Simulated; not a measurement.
# InAg3: energy and pressure over a range of volumes

Aim: scale the cell of InAg3 up and down at fixed shape and fractional positions, and get the equilibrium volume and bulk modulus with LAPW, PAW and all-electron datasets made for the crystal.

Computed with an electronic-structure code (DFT PBEsol, scalar-relativistic, unless a step's input says otherwise).

### Step 1. The structure to begin with

It takes space group Pm-3m (No. 221, cubic). Conventional cell: a = 4.144 Å, b = 4.144 Å, c = 4.144 Å, α = 90.00°, β = 90.00°, γ = 90.00°. In (site symmetry m-3m) is surrounded by 12 Ag at 2.93 Å. Around Ag (site symmetry 4/mmm) lie 4 In at 2.93 Å and 8 Ag at 2.93 Å.

As a file:

```
In Ag
1.0
     4.14400    0.00000    0.00000
     0.00000    4.14400    0.00000
     0.00000    0.00000    4.14400
In Ag
1 3
Cartesian
  0.0000 0.0000 0.0000
  0.0000 2.0720 2.0720
  2.0720 0.0000 2.0720
  2.0720 2.0720 0.0000
```

Atoms are numbered in the order of the input: In1, Ag2, Ag3, Ag4.

### Step 2. Volume × 0.96, LAPW

input.yaml

```yaml
crystal:
  lattice:
    - [4.0879931344, 0.0, 0.0]
    - [0.0, 4.0879931344, 0.0]
    - [0.0, 0.0, 4.0879931344]
  atoms:
    - { symbol: In, position: [0.0, 0.0, 0.0] }
    - { symbol: Ag, position: [0.0, 0.5, 0.5] }
    - { symbol: Ag, position: [0.5, 0.0, 0.5] }
    - { symbol: Ag, position: [0.5, 0.5, 0.0] }
kpoints:
  mp_grid: { grid: [9, 9, 9] }
  band_path:
    path:
      - [0.0, 0.0, 0.0]
      - [0.0, 0.5, 0.0]
      - [0.5, 0.5, 0.0]
      - [0.0, 0.0, 0.0]
      - [0.5, 0.5, 0.5]
      - [0.0, 0.5, 0.0]
      - [0.5, 0.5, 0.5]
      - [0.5, 0.5, 0.0]
    npoints: 5
scf:
  occupations: { method: fermi_dirac, width: 0.05 }
hamiltonian:
  xc: pbesol
  pseudopotentials: { kind: all_electron, lapw: { basis_error: 0.0005 } }
output:
  forces: true
  stress: true
  eigenvalues: true
```

Run with:

```sh
> dft run input.yaml --threads 1 --pin off --max-ram 4096MiB --backend cpu --events-out ev --progress --plain --runs-dir out
```

Standard output, shortened:

```text
LAPW: plane waves up to 8.228 Å⁻¹, error target 5.0e-4 eV per atom; small_component_spin mean_spin; Ag in spheres of 1.445 Å, 19 of its electrons in bands, Dirac shells []; In in spheres of 1.445 Å, 21 of its electrons in bands, Dirac shells []
[...]
Pseudopotentials: kind: all_electron
Pseudopotential: In, LAPW, valence charge 21, Koelling and Harmon's equation, gaussian nucleus
Pseudopotential: Ag, LAPW, valence charge 19, Koelling and Harmon's equation, gaussian nucleus
Functional definition: PBEsol
[...]
Crystal: 4 atoms, lattice volume = 68.317 Å³
Basis set: ecut = 257.9537602081471 eV, 619 PW (Γ), exchange–correlation at level 2
Bands: 47, of which v1, the nominal top of the filled ones, is band 39 counted from 1 (38 counted from 0)
Symmetry: 48 space group operations
Space group: Pm-3m (ITA 221), of the structure as read, at distance tolerance 4.1e-5 Å
k-points: 35 of 729
[...]
SCF iter   1: F=—  HF=-593739.003157 eV  |F-HF|=—  |Δ(HF+E_count)|=         —  Δρ=2.29e-2  dr2=2.87e-1  ethr=3.66e-4  ⟨swp⟩=2.5  Hψ=11577  notcnv=0
[...]
the basis was enlarged: its passes take 164.0 KiB over the memory plan, 1 of 1 planned eigensolver slots
[...]
SCF iter   9: F=-593737.779726 eV  HF=-593737.779726 eV  |F-HF|=3.49e-8  |Δ(HF+E_count)|=   5.52e-8  Δρ=5.64e-6  dr2=4.57e-8  ethr=4.20e-10  ⟨swp⟩=2.0  Hψ=4767  notcnv=0
[...]
NSCF: frozen V_eff on 36 k-points
SCF converged after 9 iterations
Free energy (F): -593737.779726 eV
[...]
E sigma→0 (E₀):  -593737.770982 eV
Entropy (-TS):   -0.017489 eV (-4.372 meV/atom)
Fermi energy:    19.917019 eV
[...]
--- Forces (eV/Å), atoms counted from 1 ---
  atom   1  In    -0.00000000     0.00000000     0.00000000
  atom   2  Ag     0.00000000     0.00000000     0.00000000
  atom   3  Ag    -0.00000000    -0.00000000     0.00000000
  atom   4  Ag     0.00000000    -0.00000000    -0.00000000
[...]
--- Stress (GPa, compression-positive) ---
        4.288865      -0.000000       0.000000
       -0.000000       4.288865       0.000000
        0.000000       0.000000       4.288865
  P = ⅓ Tr σ = 4.2889 GPa (42.889 kbar)
--- Band table (eV; the first three rows and the last of 35) ---
[...]
```

Wall time 53 s (1 thread of Arm Neoverse V1, shared host); peak memory 0.54 GiB.

Result: pressure 4.29 GPa; no gap.

### Step 3. Volume × 0.96, PAW

input.yaml

```yaml
crystal:
  lattice:
    - [4.0879931344, 0.0, 0.0]
    - [0.0, 4.0879931344, 0.0]
    - [0.0, 0.0, 4.0879931344]
  atoms:
    - { symbol: In, position: [0.0, 0.0, 0.0] }
    - { symbol: Ag, position: [0.0, 0.5, 0.5] }
    - { symbol: Ag, position: [0.5, 0.0, 0.5] }
    - { symbol: Ag, position: [0.5, 0.5, 0.0] }
kpoints:
  mp_grid: { grid: [9, 9, 9] }
scf:
  occupations: { method: fermi_dirac, width: 0.05 }
hamiltonian:
  xc: pbesol
  pseudopotentials: { kind: paw }
output:
  forces: true
  stress: true
  eigenvalues: true
  efg: { contact_densities: true }
```

Run with:

```sh
> dft run input.yaml --threads 1 --pin off --max-ram 4096MiB --backend cpu --events-out ev --progress --plain --runs-dir out
```

Standard output, shortened:

```text
Ag, In: output.efg is read without spin–orbit coupling, which moves field gradients at and beside such atoms by some per cent and up to a factor of two; PAW files take it under magnetization.noncollinear and magnetization.spin_orbit
[...]
Pseudopotentials: kind: paw
Pseudopotential: In, paw, valence charge 13, recommended cutoff 420 eV (normal)
Pseudopotential: Ag, paw, valence charge 19, recommended cutoff 420 eV (normal)
[... 1 set-up line as earlier in the session ...]
[...]
Crystal: 4 atoms, lattice volume = 68.317 Å³
Basis set: ecut = 420 eV, 1357 PW (Γ), exchange–correlation on 60×60×60 points (8 copies of the dense FFT grid, shifted against one another)
Bands: 42, of which v1, the nominal top of the filled ones, is band 35 counted from 1 (34 counted from 0)
[... 2 set-up lines as earlier in the session ...]
k-points: 35 of 729
[...]
--- Stress (GPa, compression-positive) ---
        4.303581      -0.000000       0.000000
       -0.000000       4.303581       0.000000
        0.000000       0.000000       4.303581
  P = ⅓ Tr σ = 4.3036 GPa (43.036 kbar)
--- PAW observables at the nuclei: V_zz in 10²¹ V/m², potentials from the cell's mean, atoms counted from 1 ---
  atom   1  In V_zz =    +0.000000   η = 0.0000   by run symmetry: forbidden
            electrostatic potential = -7946.396121 V   contact ρ = 1131357.098055 e/Å³
  atom   2  Ag V_zz =    -4.093102   η = 0.0000   by run symmetry: allowed
            electrostatic potential = -7483.548181 V   contact ρ = 947002.022075 e/Å³
  atom   3  Ag V_zz =    -4.093102   η = 0.0000   by run symmetry: allowed
            electrostatic potential = -7483.548181 V   contact ρ = 947002.022075 e/Å³
  atom   4  Ag V_zz =    -4.093102   η = 0.0000   by run symmetry: allowed
            electrostatic potential = -7483.548181 V   contact ρ = 947002.022075 e/Å³
--- Band table (eV; the first three rows and the last of 35) ---
[...]
```

Run time: 7.1 s. Hardware: 1 thread of Arm Neoverse V1, shared host; peak memory 0.43 GiB.

Read from it: pressure 4.30 GPa; no gap; Vzz In1 0 (by symmetry or below 0.004), Ag2 -4.09 (η = 0.00) (10²¹ V/m²).

### Step 4. Volume × 0.96, crystal datasets

input.yaml, as its differences from that of step 3:

```diff
@@ -16,3 +16,3 @@
   xc: pbesol
-  pseudopotentials: { kind: paw }
+  pseudopotentials: { kind: all_electron, datasets: crystal }
 output:
```

Run with:

```sh
> dft run input.yaml --threads 1 --pin off --max-ram 4096MiB --backend cpu --events-out ev --progress --plain --runs-dir out
```

Standard output, shortened:

```text
[...]
band count auto-derived: 29 (N_el = 46.0; filled up to band 23; 28 by the electrons, moments and atoms)
Ag, In: output.efg is read without spin–orbit coupling, which moves field gradients at and beside such atoms by some per cent and up to a factor of two; PAW files take it under magnetization.noncollinear and magnetization.spin_orbit
[...]
[... 1 set-up line as earlier in the session ...]
Pseudopotential: In, paw, valence charge 21, recommended cutoff 260 eV (normal), Koelling and Harmon's equation, gaussian nucleus
Pseudopotential: Ag, paw, valence charge 11, recommended cutoff 260 eV (normal), Koelling and Harmon's equation, gaussian nucleus
[... 1 set-up line as earlier in the session ...]
[...]
Crystal: 4 atoms, lattice volume = 68.317 Å³
Basis set: ecut = 260 eV, 619 PW (Γ), exchange–correlation on 48×48×48 points (8 copies of the dense FFT grid, shifted against one another)
[...]
        0.000000       4.284834       0.000000
        0.000000       0.000000       4.284834
  P = ⅓ Tr σ = 4.2848 GPa (42.848 kbar)
  It holds what live shells' own plane waves past their cutoff add
--- PAW observables at the nuclei: V_zz in 10²¹ V/m², potentials from the cell's mean, atoms counted from 1 ---
  atom   1  In V_zz =    +0.000000   η = 0.0000   by run symmetry: forbidden
            electrostatic potential = -7944.441930 V   contact ρ = 1131287.156932 e/Å³
  atom   2  Ag V_zz =    -4.098337   η = -0.0000   by run symmetry: allowed
            electrostatic potential = -7481.643783 V   contact ρ = 946995.519067 e/Å³
  atom   3  Ag V_zz =    -4.098337   η = 0.0000   by run symmetry: allowed
            electrostatic potential = -7481.643784 V   contact ρ = 946995.519082 e/Å³
  atom   4  Ag V_zz =    -4.098337   η = 0.0000   by run symmetry: allowed
            electrostatic potential = -7481.643784 V   contact ρ = 946995.519084 e/Å³
--- Band table (eV; the first three rows and the last of 35) ---
[... band rows left out ...]
[...]
```

Run time: 15 s. Hardware: 1 thread of Arm Neoverse V1, shared host; peak memory 0.63 GiB.

In short: pressure 4.28 GPa; no gap; Vzz In1 0 (by symmetry or below 0.004), Ag2 -4.10 (η = 0.00) (10²¹ V/m²).

### Step 5. Volume × 0.99, LAPW

input.yaml

```yaml
crystal:
  lattice:
    - [4.1301403647, 0.0, 0.0]
    - [0.0, 4.1301403647, 0.0]
    - [0.0, 0.0, 4.1301403647]
  atoms:
    - { symbol: In, position: [0.0, 0.0, 0.0] }
    - { symbol: Ag, position: [0.0, 0.5, 0.5] }
    - { symbol: Ag, position: [0.5, 0.0, 0.5] }
    - { symbol: Ag, position: [0.5, 0.5, 0.0] }
kpoints:
  mp_grid: { grid: [9, 9, 9] }
  band_path:
    path:
      - [0.0, 0.0, 0.0]
      - [0.0, 0.5, 0.0]
      - [0.5, 0.5, 0.0]
      - [0.0, 0.0, 0.0]
      - [0.5, 0.5, 0.5]
      - [0.0, 0.5, 0.0]
      - [0.5, 0.5, 0.5]
      - [0.5, 0.5, 0.0]
    npoints: 5
scf:
  occupations: { method: fermi_dirac, width: 0.05 }
hamiltonian:
  xc: pbesol
  pseudopotentials: { kind: all_electron, lapw: { basis_error: 0.0005 } }
output:
  forces: true
  stress: true
  eigenvalues: true
```

Run with:

```sh
> dft run input.yaml --threads 1 --pin off --max-ram 4096MiB --backend cpu --events-out ev --progress --plain --runs-dir out
```

Standard output, shortened:

```text
LAPW: plane waves up to 8.132 Å⁻¹, error target 5.0e-4 eV per atom; small_component_spin mean_spin; Ag in spheres of 1.460 Å, 19 of its electrons in bands, Dirac shells []; In in spheres of 1.460 Å, 21 of its electrons in bands, Dirac shells []
[...]
[... 4 set-up lines as earlier in the session ...]
[...]
Crystal: 4 atoms, lattice volume = 70.452 Å³
Basis set: ecut = 251.97778381109663 eV, 619 PW (Γ), exchange–correlation at level 2
Bands: 47, of which v1, the nominal top of the filled ones, is band 39 counted from 1 (38 counted from 0)
[... 2 set-up lines as earlier in the session ...]
k-points: 35 of 729
[...]
the search or the solves at the SCF's close seem to have found levels that the self-consistency loop had missed (the run counts 1). By its estimate they hold under 1e-12 electrons; where the run keeps them, the occupations were computed again with them
NSCF: frozen V_eff on 36 k-points
SCF converged after 9 iterations
Free energy (F): -593737.812283 eV
[...]
E sigma→0 (E₀):  -593737.802929 eV
Entropy (-TS):   -0.018708 eV (-4.677 meV/atom)
Fermi energy:    19.152308 eV
[...]
--- Forces (eV/Å), atoms counted from 1 ---
  atom   1  In    -0.00000000     0.00000000     0.00000000
  atom   2  Ag    -0.00000000     0.00000000    -0.00000000
  atom   3  Ag    -0.00000000     0.00000000     0.00000000
  atom   4  Ag    -0.00000000    -0.00000000     0.00000000
[...]
--- Stress (GPa, compression-positive) ---
        0.730895       0.000000       0.000000
        0.000000       0.730895       0.000000
        0.000000       0.000000       0.730895
  P = ⅓ Tr σ = 0.7309 GPa (7.309 kbar)
--- Band table (eV; the first three rows and the last of 35) ---
[...]
```

It took 51 s on 1 thread of Arm Neoverse V1, shared host; peak memory 0.54 GiB.

This run gives: pressure 0.73 GPa; no gap.

### Step 6. Volume × 0.99, PAW

input.yaml

```yaml
crystal:
  lattice:
    - [4.1301403647, 0.0, 0.0]
    - [0.0, 4.1301403647, 0.0]
    - [0.0, 0.0, 4.1301403647]
  atoms:
    - { symbol: In, position: [0.0, 0.0, 0.0] }
    - { symbol: Ag, position: [0.0, 0.5, 0.5] }
    - { symbol: Ag, position: [0.5, 0.0, 0.5] }
    - { symbol: Ag, position: [0.5, 0.5, 0.0] }
kpoints:
  mp_grid: { grid: [9, 9, 9] }
scf:
  occupations: { method: fermi_dirac, width: 0.05 }
hamiltonian:
  xc: pbesol
  pseudopotentials: { kind: paw }
output:
  forces: true
  stress: true
  eigenvalues: true
  efg: { contact_densities: true }
```

Run with:

```sh
> dft run input.yaml --threads 1 --pin off --max-ram 4096MiB --backend cpu --events-out ev --progress --plain --runs-dir out
```

Standard output, shortened:

```text
Ag, In: output.efg is read without spin–orbit coupling, which moves field gradients at and beside such atoms by some per cent and up to a factor of two; PAW files take it under magnetization.noncollinear and magnetization.spin_orbit
[...]
[... 4 set-up lines as earlier in the session ...]
[...]
Crystal: 4 atoms, lattice volume = 70.452 Å³
Basis set: ecut = 420 eV, 1357 PW (Γ), exchange–correlation on 60×60×60 points (8 copies of the dense FFT grid, shifted against one another)
Bands: 42, of which v1, the nominal top of the filled ones, is band 35 counted from 1 (34 counted from 0)
[... 2 set-up lines as earlier in the session ...]
k-points: 35 of 729
[...]
--- Stress (GPa, compression-positive) ---
        0.742662      -0.000000       0.000000
       -0.000000       0.742662       0.000000
        0.000000       0.000000       0.742662
  P = ⅓ Tr σ = 0.7427 GPa (7.427 kbar)
--- PAW observables at the nuclei: V_zz in 10²¹ V/m², potentials from the cell's mean, atoms counted from 1 ---
  atom   1  In V_zz =    -0.000000   η = 0.0000   by run symmetry: forbidden
            electrostatic potential = -7945.661078 V   contact ρ = 1131360.113217 e/Å³
  atom   2  Ag V_zz =    -3.810392   η = 0.0000   by run symmetry: allowed
            electrostatic potential = -7482.863934 V   contact ρ = 946999.903501 e/Å³
  atom   3  Ag V_zz =    -3.810392   η = 0.0000   by run symmetry: allowed
            electrostatic potential = -7482.863934 V   contact ρ = 946999.903501 e/Å³
  atom   4  Ag V_zz =    -3.810392   η = 0.0000   by run symmetry: allowed
            electrostatic potential = -7482.863934 V   contact ρ = 946999.903501 e/Å³
--- Band table (eV; the first three rows and the last of 35) ---
[...]
```

Wall time 7.1 s (1 thread of Arm Neoverse V1, shared host); peak memory 0.43 GiB.

In short: pressure 0.74 GPa; no gap; Vzz In1 0 (by symmetry or below 0.004), Ag2 -3.81 (η = 0.00) (10²¹ V/m²).

### Step 7. Volume × 0.99, crystal datasets

input.yaml, as its differences from that of step 6:

```diff
@@ -16,3 +16,3 @@
   xc: pbesol
-  pseudopotentials: { kind: paw }
+  pseudopotentials: { kind: all_electron, datasets: crystal }
 output:
```

Run with:

```sh
> dft run input.yaml --threads 1 --pin off --max-ram 4096MiB --backend cpu --events-out ev --progress --plain --runs-dir out
```

Standard output, shortened:

```text
[...]
band count auto-derived: 29 (N_el = 46.0; filled up to band 23; 28 by the electrons, moments and atoms)
Ag, In: output.efg is read without spin–orbit coupling, which moves field gradients at and beside such atoms by some per cent and up to a factor of two; PAW files take it under magnetization.noncollinear and magnetization.spin_orbit
[...]
[... 1 set-up line as earlier in the session ...]
Pseudopotential: In, paw, valence charge 13, recommended cutoff 260 eV (normal), Koelling and Harmon's equation, gaussian nucleus
[... 2 set-up lines as earlier in the session ...]
[...]
Crystal: 4 atoms, lattice volume = 70.452 Å³
Basis set: ecut = 260 eV, 691 PW (Γ), exchange–correlation on 48×48×48 points (8 copies of the dense FFT grid, shifted against one another)
[...]
--- Stress (GPa, compression-positive) ---
        0.727000       0.000000      -0.000000
        0.000000       0.727000       0.000000
        0.000000       0.000000       0.727000
  P = ⅓ Tr σ = 0.7270 GPa (7.270 kbar)
--- PAW observables at the nuclei: V_zz in 10²¹ V/m², potentials from the cell's mean, atoms counted from 1 ---
  atom   1  In V_zz =    +0.000000   η = 0.0000   by run symmetry: forbidden
            electrostatic potential = -7943.716558 V   contact ρ = 1131290.159144 e/Å³
  atom   2  Ag V_zz =    -3.817927   η = 0.0000   by run symmetry: allowed
            electrostatic potential = -7480.962202 V   contact ρ = 946993.412898 e/Å³
  atom   3  Ag V_zz =    -3.817927   η = 0.0000   by run symmetry: allowed
            electrostatic potential = -7480.962202 V   contact ρ = 946993.412906 e/Å³
  atom   4  Ag V_zz =    -3.817927   η = 0.0000   by run symmetry: allowed
            electrostatic potential = -7480.962202 V   contact ρ = 946993.412896 e/Å³
--- Band table (eV; the first three rows and the last of 35) ---
[... band rows left out ...]
[...]
```

Wall time 13 s (1 thread of Arm Neoverse V1, shared host); peak memory 0.56 GiB.

In short: pressure 0.73 GPa; no gap; Vzz In1 0 (by symmetry or below 0.004), Ag2 -3.82 (η = 0.00) (10²¹ V/m²).

### Step 8. Volume × 1.02, LAPW

input.yaml

```yaml
crystal:
  lattice:
    - [4.1714445084, 0.0, 0.0]
    - [0.0, 4.1714445084, 0.0]
    - [0.0, 0.0, 4.1714445084]
  atoms:
    - { symbol: In, position: [0.0, 0.0, 0.0] }
    - { symbol: Ag, position: [0.0, 0.5, 0.5] }
    - { symbol: Ag, position: [0.5, 0.0, 0.5] }
    - { symbol: Ag, position: [0.5, 0.5, 0.0] }
kpoints:
  mp_grid: { grid: [9, 9, 9] }
  band_path:
    path:
      - [0.0, 0.0, 0.0]
      - [0.0, 0.5, 0.0]
      - [0.5, 0.5, 0.0]
      - [0.0, 0.0, 0.0]
      - [0.5, 0.5, 0.5]
      - [0.0, 0.5, 0.0]
      - [0.5, 0.5, 0.5]
      - [0.5, 0.5, 0.0]
    npoints: 5
scf:
  occupations: { method: fermi_dirac, width: 0.05 }
hamiltonian:
  xc: pbesol
  pseudopotentials: { kind: all_electron, lapw: { basis_error: 0.0005 } }
output:
  forces: true
  stress: true
  eigenvalues: true
```

Run with:

```sh
> dft run input.yaml --threads 1 --pin off --max-ram 4096MiB --backend cpu --events-out ev --progress --plain --runs-dir out
```

Standard output, shortened:

```text
LAPW: plane waves up to 8.040 Å⁻¹, error target 5.0e-4 eV per atom; small_component_spin mean_spin; Ag in spheres of 1.475 Å, 19 of its electrons in bands, Dirac shells []; In in spheres of 1.475 Å, 21 of its electrons in bands, Dirac shells []
[...]
[... 4 set-up lines as earlier in the session ...]
[...]
Crystal: 4 atoms, lattice volume = 72.587 Å³
Basis set: ecut = 246.2951112328481 eV, 619 PW (Γ), exchange–correlation at level 2
Bands: 47, of which v1, the nominal top of the filled ones, is band 39 counted from 1 (38 counted from 0)
[... 1 set-up line as earlier in the session ...]
Space group: Pm-3m (ITA 221), of the structure as read, at distance tolerance 4.2e-5 Å
k-points: 35 of 729
[...]
the search or the solves at the SCF's close seem to have found levels that the self-consistency loop had missed (the run counts 1). By its estimate they hold under 1e-12 electrons; where the run keeps them, the occupations were computed again with them
NSCF: frozen V_eff on 36 k-points
SCF converged after 9 iterations
Free energy (F): -593737.802048 eV
[...]
E sigma→0 (E₀):  -593737.792589 eV
Entropy (-TS):   -0.018917 eV (-4.729 meV/atom)
Fermi energy:    18.435622 eV
[...]
--- Forces (eV/Å), atoms counted from 1 ---
  atom   1  In    -0.00000000     0.00000000    -0.00000000
  atom   2  Ag     0.00000000     0.00000000     0.00000000
  atom   3  Ag    -0.00000000     0.00000000     0.00000000
  atom   4  Ag    -0.00000000    -0.00000000     0.00000000
[...]
--- Stress (GPa, compression-positive) ---
       -2.175580       0.000000       0.000000
        0.000000      -2.175580       0.000000
        0.000000       0.000000      -2.175580
  P = ⅓ Tr σ = -2.1756 GPa (-21.756 kbar)
--- Band table (eV; the first three rows and the last of 35) ---
[...]
```

Run time: 52 s. Hardware: 1 thread of Arm Neoverse V1, shared host; peak memory 0.54 GiB.

Read from it: pressure -2.18 GPa; no gap.

(Continued in part 2 of 2.)
